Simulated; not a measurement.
Debugging a relaxation of cell and ions of LiSb3, space group Pm-3m (the Python package of the program (0.2.0)).

`vcrelax_lisb3.py`:
```python
"""Cell relaxation of LiSb3."""

import json
import warnings

import dft as az
from ase import Atoms
from ase.io import write
import numpy as np

def edges_and_angles(cell):
    cell = np.asarray(cell)
    a, b, c = np.linalg.norm(cell, axis=1)
    cosines = cell[1] @ cell[2] / (b * c), cell[0] @ cell[2] / (a * c), cell[0] @ cell[1] / (a * b)
    return (a, b, c, *np.degrees(np.arccos(cosines)))

warnings.simplefilter("ignore", az.DeckWarning)

structure = (
    az.Lattice.cubic(4.681021)
    .space_group(221)
    .atom("Li", (0.0, 0.0, 0.0))
    .atom("Sb", (0.5, 0.0, 0.5))
)

# edges free, angles fixed
calculation = (
    structure.calculation()
    .accuracy("low")
    .functional("pbe", dispersion="d4")
    .initial_density(normalization="cell")
    .occupations("fixed")
    .kpoints(spacing=0.52)
    .basis(39 * az.Ry, xc_grid=3)
    .pseudopotentials("paw")
    .scf(tolerance=1e-08, max_iterations=60)
    .relax(max_steps=100, density_extrapolation="transplant", fix_cell=["angles"], stress_tolerance=0.05)
    .band_table()
)
out = calculation.run(threads=1, pin="off", events_out="stream.ndjson")
with open("stream.ndjson") as stream:
    events = [json.loads(line) for line in stream]
steps = [e["data"] for e in events if e["event"] == "relax_step"]
rep = out.report
for s in steps:
    flag = "" if s["accepted"] else "  (rejected)"
    print("step %2d  E = %.5f eV  largest force component = %.4f eV/A%s" % (s["step"], s["lagrangian_ev"], s["allowed_force_max_ev_ang"], flag))

first, last = steps[0], steps[-1]
symbols = [site.symbol for site in out.lattice.sites]
print(f"energy gained {first['lagrangian_ev'] - last['lagrangian_ev']:.4f} eV in {len(steps) - 1} steps")
for label, vectors in (("before", first["cell_ang"]), ("after", out.lattice.cell_ang)):
    print(label, "a b c (A) {:.4f} {:.4f} {:.4f}  angles {:.2f} {:.2f} {:.2f}".format(*edges_and_angles(vectors)), f" V = {abs(np.linalg.det(vectors)):.3f} A^3")
print("final stress xx yy zz (GPa, compression positive):", np.round(np.diag(rep["stress_gpa"]), 3) + 0.0)

relaxed = Atoms(symbols, positions=[site.position_ang for site in out.lattice.sites], cell=out.lattice.cell_ang, pbc=True)
write("relaxed.extxyz", relaxed, format="extxyz")

print("atom   start x y z (A)              end x y z (A)")
for symbol, a, b in zip(symbols, first["positions_ang"], last["positions_ang"]):
    print(f"{symbol:3s}", " ".join(f"{v:8.4f}" for v in a), "  ", " ".join(f"{v:8.4f}" for v in b))

print("relaxed fractional positions")
for site in out.lattice.sites:
    print(f"  {site.symbol:2s}", " ".join(f"{v % 1:8.5f}" for v in np.round(site.position_frac, 5)))

n_atoms = len(rep["lattice"]["sites"])
print("F =", round(rep["free_energy_ev"], 4), "eV for", n_atoms, "atoms")
print("E(sigma -> 0) =", round(rep["energy_sigma0_ev"], 4), "eV, TS =", round(rep["entropy_ts_ev"], 5), "eV")
print("closed by", rep["closed_by"], "after", rep["n_iterations"], "iterations")

# band edges over the mesh points; the true edges can lie between them
levels = np.array(rep["eigenvalues_ev"])
filled = round(rep["n_electrons"] / 2)
top, bottom = levels[:, filled - 1], levels[:, filled]
print("top of band", filled, "at k =", rep["kpoints_frac"][top.argmax()], f"{top.max():.4f} eV")
print("bottom of band", filled + 1, "at k =", rep["kpoints_frac"][bottom.argmin()], f"{bottom.min():.4f} eV")
print(f"gap by band count {bottom.min() - top.max():.3f} eV, least direct gap {(bottom - top).min():.3f} eV")

print("energy terms (eV)")
for term, value in rep["components"].items():
    if abs(value) > 1e-9:
        print(f"  {term:26s} {value:16.5f}")
```

Running `python vcrelax_lisb3.py` prints:
```text
RunWarning: iter 1: σ=0 fill of 24 bands saw a band overlap (occupied 10.8102 eV > unoccupied 8.8430 eV) — on an unconverged iterate often a transient of an unconverged empty band; one that stands at [...]
RunWarning: a fill by count may have filled part of one level: at k-index 0 the highest filled band, 10.209276 eV, and the lowest empty band, 10.209276 eV, stand 0.000e0 eV apart, within the solve's [...]
RunWarning: the bands overlap at the fill by count (24 filled at each k-point of a channel): the highest filled level, 10.770800 eV at k-index 3, stands 2.0185 eV over the lowest empty one, 8.752257 [...]
step  1  E = -19658.34441 eV  largest force component = 0.0000 eV/A
step  2  E = -19658.34480 eV  largest force component = 0.0000 eV/A
step  3  E = -19658.34514 eV  largest force component = 0.0000 eV/A
step  4  E = -19658.34515 eV  largest force component = 0.0000 eV/A
energy gained 0.0007 eV in 3 steps
before a b c (A) 4.6810 4.6810 4.6810  angles 90.00 90.00 90.00  V = 102.570 A^3
after a b c (A) 4.6916 4.6916 4.6916  angles 90.00 90.00 90.00  V = 103.267 A^3
final stress xx yy zz (GPa, compression positive): [-0.002 -0.002 -0.002]
atom   start x y z (A)              end x y z (A)
Li    0.0000   0.0000   0.0000     -0.0000   0.0000  -0.0000
Sb    2.3405   0.0000   2.3405      2.3458   0.0000   2.3458
Sb    0.0000   2.3405   2.3405      0.0000   2.3458   2.3458
Sb    2.3405   2.3405   0.0000      2.3458   2.3458  -0.0000
relaxed fractional positions
  Li  0.00000  0.00000  0.00000
  Sb  0.50000  0.00000  0.50000
  Sb  0.00000  0.50000  0.50000
  Sb  0.50000  0.50000  0.00000
F = -19658.3451 eV for 4 atoms
E(sigma -> 0) = -19658.3451 eV, TS = 0.0 eV
closed by deck_thresholds after 3 iterations
top of band 24 at k = [0.3333333333333333, 0.3333333333333333, 0.3333333333333333] 10.7708 eV
bottom of band 25 at k = [0.0, 0.0, 0.3333333333333333] 8.7523 eV
gap by band count -2.019 eV, least direct gap 0.000 eV
energy terms (eV)
  e_band                           -600.09561
  e_kinetic                         642.45562
  e_local                         -5007.79506
  e_nonlocal                       1051.75790
  e_hartree                        2254.04581
  e_xc                             -425.90350
  e_vxc                            -302.30256
  e_paw                          -13744.97884
  e_vpaw                          -1492.30339
  e_augmentation_tail                -0.00011
  e_ewald                         -4426.45298
  e_disp                             -1.47400
```
(Warnings from the package without file and line, shortened, repeats left out.)

No error stopped it. What is wrong with the input all the same?

The fault: fixed occupations, though the bands overlap at this level of theory. The correction:

```diff
--- before
+++ after
@@ -31,3 +31,3 @@
     .initial_density(normalization="cell")
-    .occupations("fixed")
+    .occupations("fermi_dirac", width=0.1)
     .kpoints(spacing=0.52)
```

After the fix:

Running `python vcrelax_lisb3.py` prints:
```text
step  1  E = -19659.61924 eV  largest force component = 0.0000 eV/A
step  2  E = -19659.63659 eV  largest force component = 0.0000 eV/A
step  3  E = -19659.64917 eV  largest force component = 0.0000 eV/A
step  4  E = -19659.64923 eV  largest force component = 0.0000 eV/A
step  5  E = -19659.64918 eV  largest force component = 0.0000 eV/A
energy gained 0.0299 eV in 4 steps
before a b c (A) 4.6810 4.6810 4.6810  angles 90.00 90.00 90.00  V = 102.570 A^3
after a b c (A) 4.6140 4.6140 4.6140  angles 90.00 90.00 90.00  V = 98.227 A^3
final stress xx yy zz (GPa, compression positive): [-0.005 -0.005 -0.005]
atom   start x y z (A)              end x y z (A)
Li    0.0000   0.0000   0.0000      0.0000  -0.0000   0.0000
Sb    2.3405   0.0000   2.3405      2.3070   0.0000   2.3070
Sb    0.0000   2.3405   2.3405      0.0000   2.3070   2.3070
Sb    2.3405   2.3405   0.0000      2.3070   2.3070  -0.0000
relaxed fractional positions
  Li  0.00000  0.00000  0.00000
  Sb  0.50000  0.00000  0.50000
  Sb  0.00000  0.50000  0.50000
  Sb  0.50000  0.50000  0.00000
F = -19659.6492 eV for 4 atoms
E(sigma -> 0) = -19659.6117 eV, TS = 0.07487 eV
closed by deck_thresholds after 3 iterations
top of band 24 at k = [0.3333333333333333, 0.3333333333333333, 0.3333333333333333] 11.5362 eV
bottom of band 25 at k = [0.0, 0.0, 0.3333333333333333] 9.4024 eV
gap by band count -2.134 eV, least direct gap 0.000 eV
energy terms (eV)
  e_band                           -573.71069
  e_kinetic                         643.13586
  e_local                         -4887.86775
  e_nonlocal                       1052.09078
  e_hartree                        2207.77631
  e_xc                             -426.89997
  e_vxc                            -303.67506
  e_paw                          -13745.35148
  e_vpaw                          -1492.94664
  e_augmentation_tail                -0.00011
  e_ewald                         -4500.91177
  e_disp                             -1.54617
  e_smearing                         -0.07487
```

It writes `relaxed.extxyz`:
```text
4
Lattice="4.613985690875888 -1.3686318429043822e-33 -3.9699696519479536e-33 2.825251403821423e-16 4.613985690875888 -1.9730875889492104e-33 2.825251403821423e-16 2.825251403821423e-16 4.613985690875888" Properties=species:S:1:pos:R:3 pbc="T T T"
Li       0.00000000      -0.00000000       0.00000000
Sb       2.30699285       0.00000000       2.30699285
Sb       0.00000000       2.30699285       2.30699285
Sb       2.30699285       2.30699285      -0.00000000
```

Notes:
- These settings explore the input space; cutoff and mesh may be short of convergence.
- Forces vanish by symmetry, so the ions can't move, and the end may be a saddle.
- The energy terms are those on the plane-wave grid, with the one-centre PAW part apart; e_band, e_vxc and e_vpaw aren't summands of the total.
- The computed bands are complete only to about 2.7 eV above the Fermi level.
- Dispersion corrections can be off by several per cent in the lattices of metals, and by several GPa in the pressure at a fixed cell.
- For a metal this k-point mesh is coarse: on a finer one energies can move by several to tens of meV an atom and pressures by half a GPa or more, differences at one mesh by less.
- Energies along a relaxation are free energies. Rows at an unchanged volume are solved on a plane-wave basis chosen afresh for that cell, so the energy jumps there and such rows are no steps of the walk.
- A gap by band count of zero or less means overlapping bands, a metal.
- The structure comes from a database of computed cells and needn't be a stable or known phase.
- Levels are Kohn-Sham eigenvalues on this mesh, without spin-orbit coupling.
- The script silences the warnings on its input, which a real study should read.
- Finished in 8.5 s on 1 thread of Arm Neoverse V1, with other jobs on the host, peak memory 0.49 GiB.
